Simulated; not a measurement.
# Rb(001) (P6_3/mmc bulk, slab 12 Å thick) with one adsorbed Ag per surface cell: what a tunnelling microscope would see

The task: relax Rb(001) (P6_3/mmc bulk, slab 12 Å thick) with one adsorbed Ag per surface cell and compute the vacuum tail of its states by energy, as an STM tip samples it, and see how charge moves on adsorption.

Computed with an electronic-structure code (DFT PBE, scalar-relativistic, plane waves, PAW, unless a step's input says otherwise).

## Step 1: The structure to begin with

Symmetry: P3m1, No. 156, trigonal system. The conventional cell has a = 5.088 Å, b = 5.088 Å, c = 34.843 Å, α = 90.00°, β = 90.00°, γ = 120.00°. Ag (site symmetry 3m) is surrounded by 3 Rb at 3.66 Å.

As a file:

```xyz
5
Lattice="5.0882 0.0000 0.0000 -2.5441 4.4065 0.0000 0.0000 0.0000 34.8431" Properties=species:S:1:pos:R:3 pbc="T T T"
Rb    2.5441    1.4688   10.0000
Rb    0.0000    2.9377   14.2210
Rb    2.5441    1.4688   18.4421
Rb    0.0000    2.9377   22.6631
Ag    2.5441    1.4688   24.8431
```

Slab cut from the bulk at the bulk's listed lattice constants, lower half held.

## Step 2: Relaxing the atoms

Input file input.yaml:

```yaml
crystal:
  lattice:
    - [5.08820698, 0.0, 0.0]
    - [-2.54410349, 4.4065165, 0.0]
    - [0.0, 0.0, 34.8430871149]
  atoms:
    - { symbol: Rb, position: [0.66666667, 0.33333334, 0.2870009757] }
    - { symbol: Rb, position: [0.33333333, 0.66666666, 0.408144921] }
    - { symbol: Rb, position: [0.66666667, 0.33333334, 0.5292888663] }
    - { symbol: Rb, position: [0.33333333, 0.66666666, 0.6504328115] }
    - { symbol: Ag, position: [0.6666666633, 0.3333333267, 0.7129990243], spin: 1.0 }
basis:
  ecutwfc: 420.0
  fft_grid_basis: typed
kpoints:
  mp_grid: { grid: [6, 6, 1] }
hamiltonian:
  xc: pbe
  pseudopotentials: { kind: paw }
scf:
  occupations: { method: gaussian, width: 0.1 }
output:
  forces: true
  eigenvalues: true
  populations: true
efield:
  axis: 3
  dipole_correction: true
  ramp_width: 0.04
magnetization:
  spin_polarized: true
relax:
  adjacent_minimum: "off"
  f_tol: 0.04
  max_steps: 40
  constraints: [{ sites: [0, 1] }]
```

Launch:

```sh
$ dft run input.yaml --threads 1 --pin off --max-ram 2211MiB --backend cpu --events-out ev --progress --plain --runs-dir out
```

Output, cut to the lines that bear on the results:

```text
Warning: RAYON_NUM_THREADS=1 ignored (pool sized by the plan → 1); use --threads N
[...]
Pseudopotentials: kind: paw
Pseudopotential: Rb, paw, valence charge 9, recommended cutoff 420 eV (normal), Rb.paw
Pseudopotential: Ag, paw, valence charge 19, recommended cutoff 420 eV (normal), Ag.paw
Functional definition: PBE
[...]
Crystal: 5 atoms, lattice volume = 781.226 Å³
Basis set: ecut = 420 eV, 15363 PW (Γ), exchange–correlation on 72×72×480 points (8 copies of the dense FFT grid, shifted against one another)
Bands: 34, of which v1, the nominal top of the filled ones, is band 28 counted from 1 (27 counted from 0)
Symmetry: 6 space group operations
k-points: 7 of 36 (time reversal used)
[...]
Starting moments: Σ|m| = 1 μB on 1 of 5 sites
[...]
SCF iter   1: F=—  HF=-20659.228979 eV  |F-HF|=—  |Δ(HF+E_count)|=         —  Δρ=1.04e-2 (↑1.04e-2 ↓1.02e-2)  dr2=5.94e0  dr2_m=7.12e-1  M=0.038 μB ∫|m|=0.087 μB  β_m=0.30  ethr=3.10e-3  p=0.000 e·Å  D=4.47e-8 V/Å  ΔV_dip=-0.00 eV  dr2_dipole=4.85e0  V_vac-E_F(+/−)=3.06/3.06 eV  [...]
spin=Collinear: LDOS preconditioning applied to the charge; magnetization (m = ρ↑ − ρ↓) channel mixes plain (no charge-response kernel on spin).
[...]
spin=Collinear: Resta preconditioning applied to the charge; magnetization (m = ρ↑ − ρ↓) channel mixes plain (no charge-response kernel on spin).
[...]
spin-set hold released at iteration 8 (site moments contracting): the magnetisation degrees of freedom join the quasi-Newton model from the next iteration; the mixer history was flushed
[...]
WARN: the starting moments were not kept: the SCF closed with an absolute magnetisation of 2.7e-4 μB, where they sum to 1 μB in size (1 site). That is at most 0.1 of that sum. Measured as dr2_m measures the in/out step, that magnetisation stands 1.5e-9 eV from none, at or under the [...]
Free energy (F): -20658.869729 eV
[...]
E sigma→0 (E₀):  -20658.861918 eV
Entropy (-TS):   -0.015622 eV (-3.124 meV/atom)
Fermi energy:    -0.622356 eV
Dipole field:    D = -0.062070 V/Å  (p = -0.267975 e·Å, saw-weighted, corrected)
Work function:   Φ+ = 4.4706 eV   Φ− = 2.3079 eV
Levels:          The Fermi level and band energies are counted from a zero that moves with the ramp; work functions are not
[...]
--- Forces (eV/Å), atoms counted from 1 ---
  atom   1  Rb     0.00000000    -0.00000000     0.02585447
  atom   2  Rb    -0.00000000     0.00000000    -0.03073288
  atom   3  Rb    -0.00000000    -0.00000000     0.00633132
  atom   4  Rb     0.00000000     0.00000000     0.00684372
  atom   5  Ag    -0.00000000    -0.00000000    -0.00829322
[...]
--- Band table (eV; the first three rows and the last of 14) ---
[...]
--- Relaxed structure (8 steps of the walk, 8 accepted, 0 SCFs on fresh bases) ---
  F+E_penalty+E_count = -20658.86972881 eV   max|allowed force component| = 8.293e-3 eV/Å
  atoms:
    - { symbol: Rb, position: [0.6666666666666666, 0.3333333333333333, 0.28700097569999994] }
    - { symbol: Rb, position: [0.33333333333333337, 0.6666666666666666, 0.408144921] }
    - { symbol: Rb, position: [0.6666666666666666, 0.3333333333333333, 0.5241026315647519] }
    - { symbol: Rb, position: [0.33333333333333337, 0.6666666666666666, 0.6434057130485572] }
    - { symbol: Ag, position: [0.6666666666666666, 0.3333333333333333, 0.6861734776535477] }
--- Löwdin populations: 5 sites ---
  site symbol       q [e]    m [muB]
     0     Rb      8.9655    -0.0000
     1     Rb      8.9685     0.0000
     2     Rb      8.9764     0.0000
     3     Rb      8.5681    -0.0000
     4     Ag     19.3705     0.0000
  spilling = 0.002744 (of n_electrons = 55.000000)
```

Wall time 6.5 min (1 thread of Arm Neoverse V1, shared host); peak memory 0.94 GiB.

Step by step:

| step | E - E(step 1) (eV/cell) | largest force component (eV/Å) |
| --- | --- | --- |
| 1 | 0.0000 | 0.3952 |
| 2 | -0.0438 | 0.3376 |
| 3 | -0.1233 | 0.1466 |
| 4 | -0.1404 | 0.0232 |
| 5 | -0.1404 | 0.0232 |
| 6 | -0.1416 | 0.0135 |
| 7 | -0.1440 | 0.0105 |
| 8 | -0.1449 | 0.0083 |

Step 1 is the start.

A dipole layer in the vacuum cancels the field that periodic copies would set up if the slab's two faces differ.

Atoms 1, 2 (counted from 1; the input counts from 0) are held at their places.

Read from this run: work function 4.47 eV (top face), 2.31 eV (bottom face); dipole along +c -0.268 e·Å per cell.

## Step 3: Densities by energy window

The windows are in eV from the zero of bias; a denser mesh resolves them.

Input file input.yaml:

```yaml
crystal:
  lattice:
    - [5.08820698, 0.0, 0.0]
    - [-2.54410349, 4.4065165, 0.0]
    - [0.0, 0.0, 34.8430871149]
  atoms:
    - { symbol: Rb, position: [0.6666666665, 0.3333333335, 0.2870009757] }
    - { symbol: Rb, position: [0.3333333335, 0.666666667, 0.408144921] }
    - { symbol: Rb, position: [0.6666666665, 0.3333333335, 0.5241026316] }
    - { symbol: Rb, position: [0.3333333335, 0.666666667, 0.643405713] }
    - { symbol: Ag, position: [0.6666666665, 0.3333333335, 0.6861734777] }
basis:
  ecutwfc: 420.0
  fft_grid_basis: typed
kpoints:
  mp_grid: { grid: [15, 15, 1] }
hamiltonian:
  xc: pbe
  pseudopotentials: { kind: paw }
scf:
  occupations: { method: gaussian, width: 0.1 }
output:
  forces: true
  eigenvalues: true
  band_densities:
    - { e_range: [-2.0, -1.0] }
    - { e_range: [-1.0, -0.5] }
    - { e_range: [-0.5, -0.25] }
    - { e_range: [-0.25, 0.0] }
    - { e_range: [0.0, 0.25] }
    - { e_range: [0.25, 0.5] }
    - { e_range: [0.5, 1.0] }
    - { e_range: [1.0, 1.5] }
  band_residual_tolerance: 1.0e-05
  write_potential: true
  elf: true
  write_density: true
  volumetric_format: npy
efield:
  axis: 3
  dipole_correction: true
  ramp_width: 0.04
checkpoint:
  read: start.run
  write: ck
  compress: false
  write_wavefunctions: false
  write_every: 100000
```

Launch:

```sh
$ dft run input.yaml --threads 1 --pin off --max-ram 2211MiB --backend cpu --events-out ev --progress --plain --runs-dir out
```

Output:

```text
Warning: checkpoint.read: spin treatment differs: saved collinear, current unpolarized; the saved charge density seeds this run and the saved magnetisation is not carried: this deck is unpolarised; the saved density holds an absolute magnetisation of 5.9e-5 μB; saved orbitals and DFT+U occupations are not carried; the saved PAW projector densities are carried summed over spin
Warning: RAYON_NUM_THREADS=1 ignored (pool sized by the plan → 1); use --threads N
Engine: dft, aarch64-unknown-linux-gnu
[... 4 set-up lines as earlier in the session ...]
  parameter kappa = 0.804
  parameter beta = 0.06672455060314922
  exchange = pbe_x(kappa = kappa, mu = beta*pi^2/3)
  correlation = pbe_c(beta = beta)
Crystal: 5 atoms, lattice volume = 781.226 Å³
Basis set: ecut = 420 eV, 15363 PW (Γ), exchange–correlation on 72×72×480 points (8 copies of the dense FFT grid, shifted against one another)
Bands: 33, of which v1, the nominal top of the filled ones, is band 28 counted from 1 (27 counted from 0)
[... 1 set-up line as earlier in the session ...]
Space group: P3m1 (ITA 156), of the structure as read, at distance tolerance 9.2e-5 Å
k-points: 27 of 225 (time reversal used)
Non-local potential: Rb, projectors of the file, l = 0: 3, l = 1: 2, l = 2: 2
Non-local potential: Ag, projectors of the file, l = 0: 3, l = 1: 2, l = 2: 2, l = 3: 1
PAW form: soft (Blöchl's): semilocal exchange-correlation on the pseudo side does not see the compensation charge
PAW one-centre angular grid: Rb, 110 points (default); XC on 64 Gauss nodes
PAW one-centre angular grid: Ag, 590 points (default); XC on 64 Gauss nodes
Initial density: read from a saved state, or passed on in memory by an earlier SCF of this step, an earlier step, the calling program or the single point that the run made first
Initial wavefunctions: pseudopotential atomic-orbital guess
Functional: x = pbe(κ = 0.804, μ = 0.2195149727645171), c = pbe(β = 0.06672455060314922)
iter 1 solved again at ethr=9.70e-6 eV; its pass at ethr=3.10e-3 eV (dr2=5.34e-3 eV) is discarded
SCF iter   1: F=—  HF=-20658.870526 eV  |F-HF|=—  |Δ(HF+E_count)|=         —  Δρ=1.21e-4  dr2=5.78e-3  ethr=9.70e-6  p=-0.268 e·Å  D=-6.21e-2 V/Å  ΔV_dip=2.16 eV  dr2_dipole=1.11e-4  V_vac-E_F(+/−)=4.42/2.26 eV  ⟨swp⟩=3.4  Hψ=6896  notcnv=0
efield: sawtooth ramp at fractional position 0.9800 (handed on by an earlier solve), width 0.0400; the density the first Hamiltonian is built on has a dipole p = -0.268 e·Å; the dipole correction subtracts the counter field D = -6.21e-2 V/Å, which shifts the + side's vacuum level by +2.16 eV against the − side's; the planar-averaged density in the ramp window peaks in size at 2.6e-7 e/Å³
preconditioner: auto → LDOS  [metal: Δε(μ)=0.034 eV  Ē_g=3.523 eV  σ=0.100 eV  W_gap=0.19  n_scr=84 (ndim 8)  ℏωp=5.1 eV  f_vac=0.482  D(μ)=2.80/eV (n_scr^D=8)  β→1.0]
SCF iter   2: F=—  HF=-20658.869992 eV  |F-HF|=—  |Δ(HF+E_count)|=   5.35e-4  Δρ=4.55e-5  dr2=8.95e-5  ethr=9.70e-6  p=-0.269 e·Å  D=-6.24e-2 V/Å  ΔV_dip=2.17 eV  dr2_dipole=2.93e-5  V_vac-E_F(+/−)=4.46/2.28 eV  ⟨swp⟩=1.1  Hψ=895  notcnv=0
SCF iter   3: F=—  HF=-20658.869908 eV  |F-HF|=—  |Δ(HF+E_count)|=   8.39e-5  Δρ=4.65e-5  dr2=7.43e-5  ethr=1.63e-7  p=-0.268 e·Å  D=-6.21e-2 V/Å  ΔV_dip=2.16 eV  dr2_dipole=5.49e-6  V_vac-E_F(+/−)=4.45/2.29 eV  ⟨swp⟩=2.1  Hψ=1476  notcnv=0
SCF iter   4: F=—  HF=-20658.869901 eV  |F-HF|=—  |Δ(HF+E_count)|=   7.42e-6  Δρ=2.67e-5  dr2=1.50e-5  ethr=1.35e-7  p=-0.269 e·Å  D=-6.23e-2 V/Å  ΔV_dip=2.17 eV  dr2_dipole=8.09e-7  V_vac-E_F(+/−)=4.46/2.29 eV  ⟨swp⟩=2.1  Hψ=1304  notcnv=0
SCF iter   5: F=—  HF=-20658.869898 eV  |F-HF|=—  |Δ(HF+E_count)|=   2.43e-6  Δρ=3.43e-6  dr2=3.40e-7  ethr=2.74e-8  p=-0.269 e·Å  D=-6.22e-2 V/Å  ΔV_dip=2.17 eV  dr2_dipole=7.05e-11  V_vac-E_F(+/−)=4.46/2.29 eV  ⟨swp⟩=2.0  Hψ=1089  notcnv=0
SCF iter   6: F=-20658.869898 eV  HF=-20658.869898 eV  |F-HF|=1.28e-8  |Δ(HF+E_count)|=   2.77e-8  Δρ=1.82e-6  dr2=7.53e-8  ethr=1.82e-10  p=-0.269 e·Å  D=-6.22e-2 V/Å  ΔV_dip=2.17 eV  dr2_dipole=1.28e-8  V_vac-E_F(+/−)=4.45/2.29 eV  ⟨swp⟩=22.6  Hψ=8271  notcnv=0
SCF 1 converged in 6 iterations: F = -20658.869898 eV  dr2 = 7.53e-8
NSCF: frozen V_eff on 27 k-points
efield: sawtooth ramp at fractional position 0.9800 (kept from the solve that this one continues, or follows in the run), width 0.0400; the density the first Hamiltonian is built on has a dipole p = -0.269 e·Å; the dipole correction subtracts the counter field D = -6.22e-2 V/Å, which shifts the + side's vacuum level by +2.17 eV against the − side's; the planar-averaged density in the ramp window peaks in size at 2.6e-7 e/Å³
WARN: The output density's exchange-correlation potential varies sharply where the density is thin. Do not read a vacuum level from v_tot or v_xc, or from such a field of the output density. On a cell that repeats whose density bears no net charge and no dipole along the vacuum's axis use v_es (v_loc + v_h of the components); under efield.dipole_correction with no amplitude use v_es + v_field, which holds any external_charges[].barrier, or the levels of the report's work_function block, which leave it out; under a non-zero efield.amplitude the vacuum is tilted and has no level; on a cell that repeats and bears such a dipole with no correction it is tilted too, and efield.dipole_correction with no amplitude gives each side of its ramp a level where efield: is served; in a cell that repeats whose density bears a net charge (total_charge, or a fill off its count) it is curved and has none; of a slab under crystal.periodic whose density bears no net charge use v_es, which has a level on each side, short of where the two are joined; of another it falls or rises all the way out and has none; of a slab beside external_charges read slab_vacuum_level instead, which it has where they leave it neutral. The grid or the basis barely resolves most such structure, and the values can differ between equally converged runs; as a rule a tighter scf.convergence.dr2_threshold does not remove it. Where the density itself ripples (under the LDA too) a higher basis.ecutwfc lessens it. The files hold the spikes' plane waves up to the density's cutoff. Files: v_tot_of_output_density and the like, and their columns of v_z.tsv (output.write_potential); v_xc_of_output_density and the like, and their columns of v_comp_z.tsv (output.write_potential_components). Measured: with its Gaussian average of σ = 0.25 Å subtracted twice, the exchange-correlation potential is over 0.1 eV at 3 of the grid points where the equally averaged density (valence and model cores) is under 1e-3 e/Å³, and 0.101 eV at the most among them, at an averaged density of 1.0e-3 e/Å³. The input density's (outcome.potential() and, of a run that writes arrays, v_tot and v_xc) is over 0.1 eV, so measured, at 3 points of its own thin density, 0.101 eV at the most. See output.write_potential in the manual, Limitations
SCF converged after 6 iterations
Free energy (F): -20658.869898 eV
Harris-Foulkes:  -20658.869898 eV  (|F-HF|=1.28e-8)
Internal energy: -20658.855431 eV  (E = F + TS)
E sigma→0 (E₀):  -20658.862665 eV
Entropy (-TS):   -0.014467 eV (-2.893 meV/atom)
Fermi energy:    -0.592718 eV
Dipole field:    D = -0.062294 V/Å  (p = -0.268942 e·Å, saw-weighted, corrected)
Work function:   Φ+ = 4.4562 eV   Φ− = 2.2857 eV
Levels:          The Fermi level and band energies are counted from a zero that moves with the ramp; work functions are not
--- Per-component energies (eV) ---
  E_band       = -1108.619091
  E_kinetic    = 1293.923842
  E_local      = -25598.026804  (includes V_loc(G=0)·N_el)
  E_nonlocal   = 774.766004
  E_hartree    = 11876.876323
  E_xc         = -701.579150
  E_vxc        = -774.794690  (∫ρ·V_xc dr)
  E_paw        = -14375.938287  (= ΣΔE_a)
  E_vpaw       = -563.243744  (= ΣTr[D̂ρ^β])
  E_aug_tail   = 0.000308  (compensation charges beyond the density's cutoff)
  E_efield     = 0.008377  (sawtooth field / dipole correction)
  E_vefield    = 5.011482  (∫n·V_field dr)
  E_ewald      = 6071.113957
  E_smearing   = -0.014467  (= −TS)
  E_closure    = 0.000000  (closes the sum)
  Σ components = -20658.869898   (vs F -20658.869898, Δ=0.00e0)
--- Forces (eV/Å), atoms counted from 1 ---
  atom   1  Rb     0.00000000    -0.00000000     0.01803170
  atom   2  Rb    -0.00000000     0.00000000    -0.03356802
  atom   3  Rb     0.00000000    -0.00000000     0.01799075
  atom   4  Rb     0.00000000     0.00000000     0.00743430
  atom   5  Ag    -0.00000000    -0.00000000    -0.00993094
  max |Σ_I F_I| component: 4.22e-5 eV/Å
--- Band table (eV; the first three rows and the last of 27) ---
  k-point 0: bands = ["-91.2764", "-54.7797", "-54.7797", "-54.7575", "-29.6657", "-29.5681", "-29.5000", "-28.2355", "-13.7704", "-13.7075", "-13.7075", "-13.6759", "-13.6167", "-13.6167", "-13.5803", "-13.5537", "-13.5537", "-12.4220", "-12.3147", "-12.3147", "-3.7189", "-3.7189", "-3.6829", "-3.6748", "-3.6748", "-2.4512", "-2.2090", "-1.7916", "-1.0712", "0.0614", "0.5811", "1.2342", "1.8102"]
  k-point 1: bands = ["-91.2764", "-54.7797", "-54.7797", "-54.7575", "-29.6656", "-29.5680", "-29.4999", "-28.2354", "-13.7700", "-13.7105", "-13.7082", "-13.6753", "-13.6198", "-13.6174", "-13.5799", "-13.5565", "-13.5544", "-12.4215", "-12.3181", "-12.3155", "-3.7210", "-3.7178", "-3.6829", "-3.6743", "-3.6734", "-2.4082", "-2.1685", "-1.7517", "-1.0311", "0.0797", "0.6093", "1.2595", "1.8309"]
  k-point 2: bands = ["-91.2764", "-54.7797", "-54.7797", "-54.7575", "-29.6653", "-29.5677", "-29.4997", "-28.2351", "-13.7687", "-13.7186", "-13.7102", "-13.6737", "-13.6285", "-13.6194", "-13.5792", "-13.5643", "-13.5563", "-12.4200", "-12.3276", "-12.3176", "-3.7263", "-3.7147", "-3.6847", "-3.6714", "-3.6697", "-2.2809", "-2.0490", "-1.6340", "-0.9132", "0.1340", "0.6916", "1.3325", "1.8845"]
  k-point 26: bands = ["-91.2764", "-54.7797", "-54.7797", "-54.7575", "-29.6632", "-29.5655", "-29.4975", "-28.2326", "-13.7592", "-13.7539", "-13.7532", "-13.6656", "-13.6636", "-13.6618", "-13.5987", "-13.5960", "-13.5760", "-12.4080", "-12.3706", "-12.3645", "-3.7331", "-3.6961", "-3.6873", "-3.6642", "-3.6586", "-0.7397", "0.2234", "0.2270", "0.2913", "0.4926", "0.5711", "0.8036", "0.9664"]
--- Band densities, each state counted as filled ---
  window                                       electrons  max residual (eV)  cut levels
  e_range: [-2, -1]                             1.466667             3.3e-9           0
  e_range: [-1, -0.5]                           1.386667             3.5e-9           0
  e_range: [-0.5, -0.25]                        1.288889             2.9e-9           0
  e_range: [-0.25, 0]                           0.764444             2.7e-9           0
  e_range: [0, 0.25]                            0.906667             3.0e-6           0
  e_range: [0.25, 0.5]                          0.853333             3.5e-6           0
  e_range: [0.5, 1]                             2.302222             3.5e-6           0
  e_range: [1, 1.5]                             3.422222             3.2e-6           0
```

Run time: 2.8 min. Hardware: 1 thread of Arm Neoverse V1, shared host; peak memory 1.1 GiB.

From the log: work function 4.46 eV (top face), 2.29 eV (bottom face); dipole along +c -0.269 e·Å per cell.

band_densities.tsv:

```
# window	n_electrons	max_residual_ev	n_cut_levels
# fermi_ev = -0.592718
# range_zeros_ev = -0.592718
# range_zeros_ev: from where a range's energies are measured, in spin up and in spin down where the run solves two channels
e_range_-2_-1	1.466667	3.300e-9	0
e_range_-1_-0.5	1.386667	3.492e-9	0
e_range_-0.5_-0.25	1.288889	2.863e-9	0
e_range_-0.25_0	0.764444	2.736e-9	0
e_range_0_0.25	0.906667	2.991e-6	0
e_range_0.25_0.5	0.853333	3.468e-6	0
e_range_0.5_1	2.302222	3.479e-6	0
e_range_1_1.5	3.422222	3.153e-6	0
```

(Part 1 of 2 ends here.)
